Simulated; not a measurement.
# C₁₀H₁₈F₄: one molecule under many settings

How do the results and run time of C₁₀H₁₈F₄ respond when the settings are drawn wide?

Method: the settings change from run to run; program: unnamed code, Gaussian basis.

5 further runs of the same task are left out: 5 that didn't finish.

## 1. The relaxed structure

An earlier r2SCAN-D4/def2-SVP relaxation fixed the geometry.

SMILES `CCC(F)CC(F)CC(F)CC(C)F`, 32 atoms, charge 0, spin multiplicity 1.

Atoms are counted from 1 here; the program's logs count them from 0.

Bond lengths: C1–C2 1.524 Å, C1–H15 1.101 Å, C1–H16 1.100 Å, C1–H17 1.103 Å, C2–C3 1.518 Å, C2–H18 1.103 Å, C2–H19 1.105 Å, C3–F4 1.401 Å, C3–C5 1.517 Å, C3–H20 1.106 Å, C5–C6 1.516 Å, C5–H21 1.104 Å, C5–H22 1.103 Å, C6–F7 1.405 Å, C6–C8 1.515 Å, C6–H23 1.105 Å, C8–C9 1.522 Å, C8–H24 1.103 Å and more. Angles: C2–C1–H15 112.1°, C2–C1–H16 110.9°, C2–C1–H17 111.2°, H15–C1–H16 107.3°, H15–C1–H17 107.6°, H16–C1–H17 107.5°, C1–C2–C3 113.8°, C1–C2–H18 110.1°, C1–C2–H19 110.9°, C3–C2–H18 106.9°, C3–C2–H19 108.5°, H18–C2–H19 106.4°, C2–C3–F4 107.9°, C2–C3–C5 115.0°, C2–C3–H20 110.3°, F4–C3–C5 107.3°, F4–C3–H20 106.7°, C5–C3–H20 109.2° and more.

## 2. rPW86-PBE/cc-pVDZ

Options: multiplicity 3, restricted open-shell orbitals.

Input file in.yaml:

```yaml
crystal:
  periodic: [false, false, false]
  atoms:
    - {symbol: C, position_ang: [-4.678087, 0.723933, -0.128274]}
    - {symbol: C, position_ang: [-3.708090, 0.784058, 1.045978]}
    - {symbol: C, position_ang: [-2.434960, -0.013453, 0.828845]}
    - {symbol: F, position_ang: [-1.718920, -0.019696, 2.033093]}
    - {symbol: C, position_ang: [-1.511375, 0.534159, -0.243462]}
    - {symbol: C, position_ang: [-0.258335, -0.304446, -0.399396]}
    - {symbol: F, position_ang: [-0.643641, -1.584433, -0.832055]}
    - {symbol: C, position_ang: [0.742297, 0.255622, -1.388779]}
    - {symbol: C, position_ang: [1.902621, -0.689083, -1.669669]}
    - {symbol: F, position_ang: [2.722561, -0.075852, -2.610017]}
    - {symbol: C, position_ang: [2.737663, -1.084807, -0.457300]}
    - {symbol: C, position_ang: [3.116703, 0.047637, 0.484442]}
    - {symbol: C, position_ang: [4.133550, -0.357196, 1.528283]}
    - {symbol: F, position_ang: [3.642449, 1.102148, -0.262928]}
    - {symbol: H, position_ang: [-4.264554, 1.197203, -1.032817]}
    - {symbol: H, position_ang: [-5.617392, 1.243927, 0.111730]}
    - {symbol: H, position_ang: [-4.931367, -0.318418, -0.383384]}
    - {symbol: H, position_ang: [-4.186871, 0.382010, 1.954848]}
    - {symbol: H, position_ang: [-3.431624, 1.828871, 1.274872]}
    - {symbol: H, position_ang: [-2.677164, -1.067622, 0.596680]}
    - {symbol: H, position_ang: [-1.226041, 1.567705, 0.021193]}
    - {symbol: H, position_ang: [-2.036234, 0.569354, -1.212937]}
    - {symbol: H, position_ang: [0.201444, -0.441989, 0.595556]}
    - {symbol: H, position_ang: [1.144194, 1.211004, -1.012452]}
    - {symbol: H, position_ang: [0.237723, 0.471799, -2.346108]}
    - {symbol: H, position_ang: [1.510418, -1.610203, -2.135988]}
    - {symbol: H, position_ang: [2.189732, -1.851566, 0.117997]}
    - {symbol: H, position_ang: [3.654244, -1.567306, -0.838792]}
    - {symbol: H, position_ang: [2.211581, 0.443661, 0.984749]}
    - {symbol: H, position_ang: [5.053112, -0.719040, 1.042692]}
    - {symbol: H, position_ang: [4.389438, 0.501780, 2.165685]}
    - {symbol: H, position_ang: [3.734913, -1.159789, 2.167724]}
basis:
  gaussian: {orbitals: cc-pVDZ}
magnetization: {spin_polarized: false, initial_magnetization: 2}
hamiltonian: {xc: {name: rPW86-PBE}}
```

Run with:

```console
> dft run in.yaml --threads 4 --pin off --events-out ev --progress --plain --max-ram 6963MiB
```

The program printed:

```text
Functional definition: rPW86-PBE
  name "rPW86-PBE"
  cite "Murray, Lee & Langreth, J. Chem. Theory Comput. 5, 2754 (2009) doi:10.1021/ct900365q"
  cite "Perdew, Burke & Ernzerhof, Phys. Rev. Lett. 77, 3865 (1996) doi:10.1103/PhysRevLett.77.3865"
  parent pbe
  exchange = rpw86_x
  correlation = pbe_c
3388 factors; their error is unknown
mean field evaluation 1: about -21535.9665 eV, gradient 1.0e2 eV
mean field evaluation 2: about -21466.2507 eV, gradient 1.9e2 eV
mean field evaluation 4: about -21553.0416 eV, gradient 5.8e1 eV
mean field evaluation 8: about -21564.5312 eV, gradient 2.1e1 eV
mean field evaluation 16: about -21566.2793 eV, gradient 1.5e0 eV
mean field evaluation 32: about -21566.1485 eV, gradient 6.7e-3 eV
mean field evaluation 64: about -21563.9979 eV, gradient 1.4e1 eV
mean field evaluation 96: about -21566.1318 eV, gradient 1.4e0 eV
mean field evaluation 128: about -21565.6915 eV, gradient 2.5e0 eV
mean field evaluation 160: about -21537.9429 eV, gradient 1.0e2 eV
mean field evaluation 192: about -21563.2952 eV, gradient 1.4e1 eV
mean field -21566.14853198 eV, -792.5413404898 hartree, gradient 1.0e-5 eV, S^2 2.000000; 10 other end points of the search recorded, 0 dependent functions left out
reference -21566.14869401 eV, -792.5413464444 hartree; 58, 56 occupied and 228, 230 virtual orbitals, 3388 factors
Total energy: -21566.14869401 eV, -792.5413464444 hartree
```

Run time: 2.4 min. Hardware: 4 threads of Arm Neoverse V2, shared host; peak memory 1.2 GiB.

## 3. SVWN5/def2-SVP

Set apart from the defaults: a point charge of -1.00 e beside it.

Changes to in.yaml since step 2:

```diff
@@ -36,4 +36,3 @@
 basis:
-  gaussian: {orbitals: cc-pVDZ}
-magnetization: {spin_polarized: false, initial_magnetization: 2}
-hamiltonian: {xc: {name: rPW86-PBE}}
+  gaussian: {orbitals: def2-SVP, point_charges: [{charge: -1.00, position_ang: [9.551, -0.111, 0.500]}]}
+hamiltonian: {xc: {name: SVWN5}}
```

The command is unchanged.

The program printed:

```text
Functional definition: SVWN5
  name "SVWN5"
  cite "Dirac, Proc. Camb. Phil. Soc. 26, 376 (1930) doi:10.1017/S0305004100016108"
  cite "Slater, Phys. Rev. 81, 385 (1951) doi:10.1103/PhysRev.81.385"
  cite "Vosko, Wilk & Nusair, Can. J. Phys. 58, 1200 (1980) doi:10.1139/p80-159"
  exchange = slater_x
  correlation = vwn5_c
3216 factors; their error is unknown
mean field evaluation 1: about -21322.3267 eV, gradient 1.0e2 eV
mean field evaluation 2: about -21294.5335 eV, gradient 1.4e2 eV
mean field evaluation 4: about -21347.6237 eV, gradient 1.1e1 eV
mean field evaluation 8: about -21347.8043 eV, gradient 1.8e-1 eV
mean field evaluation 16: about -21347.6226 eV, gradient 6.9e-4 eV
mean field -21347.62263199 eV, -784.5106617875 hartree, gradient 3.4e-5 eV, S^2 0.000000; 0 other end points of the search recorded, 0 dependent functions left out
reference -21347.62267977 eV, -784.5106635433 hartree; 57, 57 occupied and 229, 229 virtual orbitals, 3216 factors
Total energy: -21347.62267977 eV, -784.5106635433 hartree
```

Run time: 3.4 s. Hardware: 4 threads of Arm Neoverse V2, shared host; peak memory 0.56 GiB.

## 4. LC-wPBE/def2-mTZVP

This run has atoms shaken by 0.15 Å, density fitting with def2-universal-jkfit, a point charge of 1.00 e beside it.

Input file in.yaml:

```yaml
crystal:
  periodic: [false, false, false]
  atoms:
    - {symbol: C, position_ang: [-4.605407, 0.857280, -0.079183]}
    - {symbol: C, position_ang: [-3.441456, 0.661104, 1.167704]}
    - {symbol: C, position_ang: [-2.579731, 0.127353, 0.931043]}
    - {symbol: F, position_ang: [-1.937184, -0.222350, 1.907533]}
    - {symbol: C, position_ang: [-1.456927, 0.288063, -0.415101]}
    - {symbol: C, position_ang: [-0.275280, -0.324174, -0.265482]}
    - {symbol: F, position_ang: [-0.873140, -1.340136, -1.095396]}
    - {symbol: C, position_ang: [0.705306, 0.417738, -1.651891]}
    - {symbol: C, position_ang: [2.012619, -0.613348, -1.674457]}
    - {symbol: F, position_ang: [2.639612, 0.138736, -2.879483]}
    - {symbol: C, position_ang: [2.682129, -0.909632, -0.613990]}
    - {symbol: C, position_ang: [2.801314, -0.040250, 0.680475]}
    - {symbol: C, position_ang: [4.063309, -0.517765, 1.838928]}
    - {symbol: F, position_ang: [3.398302, 1.087438, 0.004992]}
    - {symbol: H, position_ang: [-4.443959, 1.370981, -0.645614]}
    - {symbol: H, position_ang: [-5.870407, 1.193268, 0.433962]}
    - {symbol: H, position_ang: [-4.647491, -0.226570, -0.047209]}
    - {symbol: H, position_ang: [-3.858228, 0.469984, 2.205575]}
    - {symbol: H, position_ang: [-3.486131, 1.764538, 1.272011]}
    - {symbol: H, position_ang: [-2.611525, -1.118549, 0.515531]}
    - {symbol: H, position_ang: [-1.305537, 1.544269, 0.237900]}
    - {symbol: H, position_ang: [-1.872592, 0.757418, -1.210134]}
    - {symbol: H, position_ang: [0.226853, -0.282209, 0.419892]}
    - {symbol: H, position_ang: [0.983434, 1.364701, -0.674484]}
    - {symbol: H, position_ang: [0.071537, 0.601321, -2.349672]}
    - {symbol: H, position_ang: [1.453084, -1.477326, -2.224723]}
    - {symbol: H, position_ang: [2.128887, -1.772131, 0.256655]}
    - {symbol: H, position_ang: [3.676976, -1.476160, -0.869628]}
    - {symbol: H, position_ang: [1.839285, 0.367185, 0.957755]}
    - {symbol: H, position_ang: [5.022982, -0.770160, 0.983489]}
    - {symbol: H, position_ang: [4.298617, 0.343972, 2.277286]}
    - {symbol: H, position_ang: [3.413308, -1.286607, 2.218672]}
basis:
  gaussian: {orbitals: def2-mTZVP, fitting: {mean_field: def2-universal-jkfit}, point_charges: [{charge: 1.00, position_ang: [7.997, 0.413, -0.547]}]}
hamiltonian: {xc: {name: LC-wPBE}}
scf: {omitted_lower_state_checks: [starts]}
output: {forces: true}
```

The command is unchanged.

The program printed, shortened:

```text
Functional definition: LC-wPBE
  name "LC-wPBE"
  cite "Vydrov & Scuseria, J. Chem. Phys. 125, 234109 (2006) doi:10.1063/1.2409292"
  cite "Heyd & Scuseria, J. Chem. Phys. 120, 7274 (2004) doi:10.1063/1.1668634"
  cite "Ernzerhof & Perdew, J. Chem. Phys. 109, 3313 (1998) doi:10.1063/1.476928"
  cite "Perdew, Burke & Ernzerhof, Phys. Rev. Lett. 77, 3865 (1996) doi:10.1103/PhysRevLett.77.3865"
  parent pbe
[...]
1382 factors; integrals over basis functions are off by at most 1.6e0 eV
1382 factors; integrals over basis functions are off by at most 2.3e-6 eV
[...]
mean field -21496.06149868 eV, -789.9656895226 hartree, gradient 1.7e-5 eV, S^2 0.000000; 0 other end points of the search recorded, 0 dependent functions left out
[...]
reference -21496.06149869 eV, -789.9656895230 hartree; 57, 57 occupied and 263, 263 virtual orbitals, 1382 factors
[...]
Atom 23 at     0.983434     1.364701    -0.674484 Å, force    -0.555977    -2.048205    -4.505982 eV/Å
Atom 24 at     0.071537     0.601321    -2.349672 Å, force    -3.481423     1.139984    -4.984514 eV/Å
Atom 25 at     1.453084    -1.477326    -2.224723 Å, force     1.857149     1.014611     0.977844 eV/Å
Atom 26 at     2.128887    -1.772131     0.256655 Å, force     0.863803     1.123086    -3.826701 eV/Å
Atom 27 at     3.676976    -1.476160    -0.869628 Å, force    -1.702762     1.263540     0.635569 eV/Å
Atom 28 at     1.839285     0.367185     0.957755 Å, force     0.070922    -0.448113     1.146809 eV/Å
Atom 29 at     5.022982    -0.770160     0.983489 Å, force    -3.173790     0.117956     3.059522 eV/Å
Atom 30 at     4.298617     0.343972     2.277286 Å, force     0.683494     3.118728     2.645356 eV/Å
Atom 31 at     3.413308    -1.286607     2.218672 Å, force     1.329489    -0.811484     1.395579 eV/Å
Dipole moment:    -0.791199    -0.218952     0.720241 e Å
Checks for a lower state left out: starts
```

Run time: 14 s. Hardware: 4 threads of Arm Neoverse V2, shared host; peak memory 1.6 GiB.

Largest force 53.650 eV/Å, dipole 5.25 D.

## 5. revPBE/6-31G

Set apart from the defaults: density fitting with def2-universal-jkfit, D3(BJ) with three-body dispersion, high accuracy.

Input file in.yaml:

```yaml
crystal:
  periodic: [false, false, false]
  atoms:
    - {symbol: C, position_ang: [-4.678087, 0.723933, -0.128274]}
    - {symbol: C, position_ang: [-3.708090, 0.784058, 1.045978]}
    - {symbol: C, position_ang: [-2.434960, -0.013453, 0.828845]}
    - {symbol: F, position_ang: [-1.718920, -0.019696, 2.033093]}
    - {symbol: C, position_ang: [-1.511375, 0.534159, -0.243462]}
    - {symbol: C, position_ang: [-0.258335, -0.304446, -0.399396]}
    - {symbol: F, position_ang: [-0.643641, -1.584433, -0.832055]}
    - {symbol: C, position_ang: [0.742297, 0.255622, -1.388779]}
    - {symbol: C, position_ang: [1.902621, -0.689083, -1.669669]}
    - {symbol: F, position_ang: [2.722561, -0.075852, -2.610017]}
    - {symbol: C, position_ang: [2.737663, -1.084807, -0.457300]}
    - {symbol: C, position_ang: [3.116703, 0.047637, 0.484442]}
    - {symbol: C, position_ang: [4.133550, -0.357196, 1.528283]}
    - {symbol: F, position_ang: [3.642449, 1.102148, -0.262928]}
    - {symbol: H, position_ang: [-4.264554, 1.197203, -1.032817]}
    - {symbol: H, position_ang: [-5.617392, 1.243927, 0.111730]}
    - {symbol: H, position_ang: [-4.931367, -0.318418, -0.383384]}
    - {symbol: H, position_ang: [-4.186871, 0.382010, 1.954848]}
    - {symbol: H, position_ang: [-3.431624, 1.828871, 1.274872]}
    - {symbol: H, position_ang: [-2.677164, -1.067622, 0.596680]}
    - {symbol: H, position_ang: [-1.226041, 1.567705, 0.021193]}
    - {symbol: H, position_ang: [-2.036234, 0.569354, -1.212937]}
    - {symbol: H, position_ang: [0.201444, -0.441989, 0.595556]}
    - {symbol: H, position_ang: [1.144194, 1.211004, -1.012452]}
    - {symbol: H, position_ang: [0.237723, 0.471799, -2.346108]}
    - {symbol: H, position_ang: [1.510418, -1.610203, -2.135988]}
    - {symbol: H, position_ang: [2.189732, -1.851566, 0.117997]}
    - {symbol: H, position_ang: [3.654244, -1.567306, -0.838792]}
    - {symbol: H, position_ang: [2.211581, 0.443661, 0.984749]}
    - {symbol: H, position_ang: [5.053112, -0.719040, 1.042692]}
    - {symbol: H, position_ang: [4.389438, 0.501780, 2.165685]}
    - {symbol: H, position_ang: [3.734913, -1.159789, 2.167724]}
basis:
  gaussian: {orbitals: 6-31G, fitting: {mean_field: def2-universal-jkfit}}
hamiltonian: {xc: {name: revPBE}, dispersion: d3bjatm}
accuracy: high
output: {forces: true}
```

Same command.

The program printed, shortened:

```text
Functional definition: revPBE
  name "revPBE"
  cite "Zhang & Yang, Phys. Rev. Lett. 80, 890 (1998) doi:10.1103/PhysRevLett.80.890"
  cite "Perdew, Burke & Ernzerhof, Phys. Rev. Lett. 77, 3865 (1996) doi:10.1103/PhysRevLett.77.3865"
[...]
1382 factors; integrals over basis functions are off by at most 4.2e-2 eV
[...]
mean field -21519.79307369 eV, -790.8378088183 hartree, gradient 4.9e-8 eV, S^2 0.000000; 0 other end points of the search recorded, 0 dependent functions left out
[...]
reference -21519.79307853 eV, -790.8378089965 hartree; 57, 57 occupied and 105, 105 virtual orbitals, 1382 factors
Total energy: -21521.80288704 eV, -790.9116680966 hartree
Atom 0 at    -4.678087     0.723933    -0.128274 Å, force    -0.268453    -0.006863    -0.317952 eV/Å
Atom 1 at    -3.708090     0.784058     1.045978 Å, force    -0.110050     0.241432     0.370625 eV/Å
[...]
Atom 22 at     0.201444    -0.441989     0.595556 Å, force     0.036846     0.048357     0.010501 eV/Å
Atom 23 at     1.144194     1.211004    -1.012452 Å, force    -0.000222     0.030865     0.003893 eV/Å
Atom 24 at     0.237723     0.471799    -2.346108 Å, force    -0.031566     0.015472    -0.038806 eV/Å
Atom 25 at     1.510418    -1.610203    -2.135988 Å, force    -0.053552    -0.064225     0.027464 eV/Å
Atom 26 at     2.189732    -1.851566     0.117997 Å, force    -0.023609    -0.031076     0.027240 eV/Å
Atom 27 at     3.654244    -1.567306    -0.838792 Å, force     0.049876    -0.025286     0.009131 eV/Å
Atom 28 at     2.211581     0.443661     0.984749 Å, force    -0.052870    -0.047837     0.048804 eV/Å
Atom 29 at     5.053112    -0.719040     1.042692 Å, force     0.066012    -0.028616    -0.013495 eV/Å
Atom 30 at     4.389438     0.501780     2.165685 Å, force     0.037381     0.045491     0.058217 eV/Å
Atom 31 at     3.734913    -1.159789     2.167724 Å, force    -0.005024    -0.061045     0.057933 eV/Å
Dipole moment:    -0.464203    -0.049879     0.250066 e Å
```

Wall time 11 s (4 threads of Arm Neoverse V2, shared host).

Largest force 2.383 eV/Å, dipole 2.54 D.

## 6. All runs side by side

```tsv
level	charge	multiplicity	geometry	functions	energy (eV)	time
rPW86-PBE/cc-pVDZ	0	3	relaxed	286	-21566.149	2.4 min
SVWN5/def2-SVP	0	1	relaxed, point charge	286	-21347.623	3.4 s
LC-wPBE/def2-mTZVP	0	1	shaken, point charge	320	-21496.061	14 s
revPBE/6-31G	0	1	relaxed	162	-21521.803	11 s
```

## 7. Summary of results

```
quantity                       value
    runs                           4
quickest       SVWN5/def2-SVP, 3.4 s
 slowest  rPW86-PBE/cc-pVDZ, 2.4 min
```

What this shows: The runs differ in state or geometry as well as level, so their energies can't be set against each other. rPW86-PBE/cc-pVDZ took 43 times as long as SVWN5/def2-SVP. The jobs differ in tasks and options as well as level. At the r2SCAN-D4/def2-SVP geometry and in the same state, runs without warnings or point charges leave forces up to 2.38 eV/Å (revPBE/6-31G).
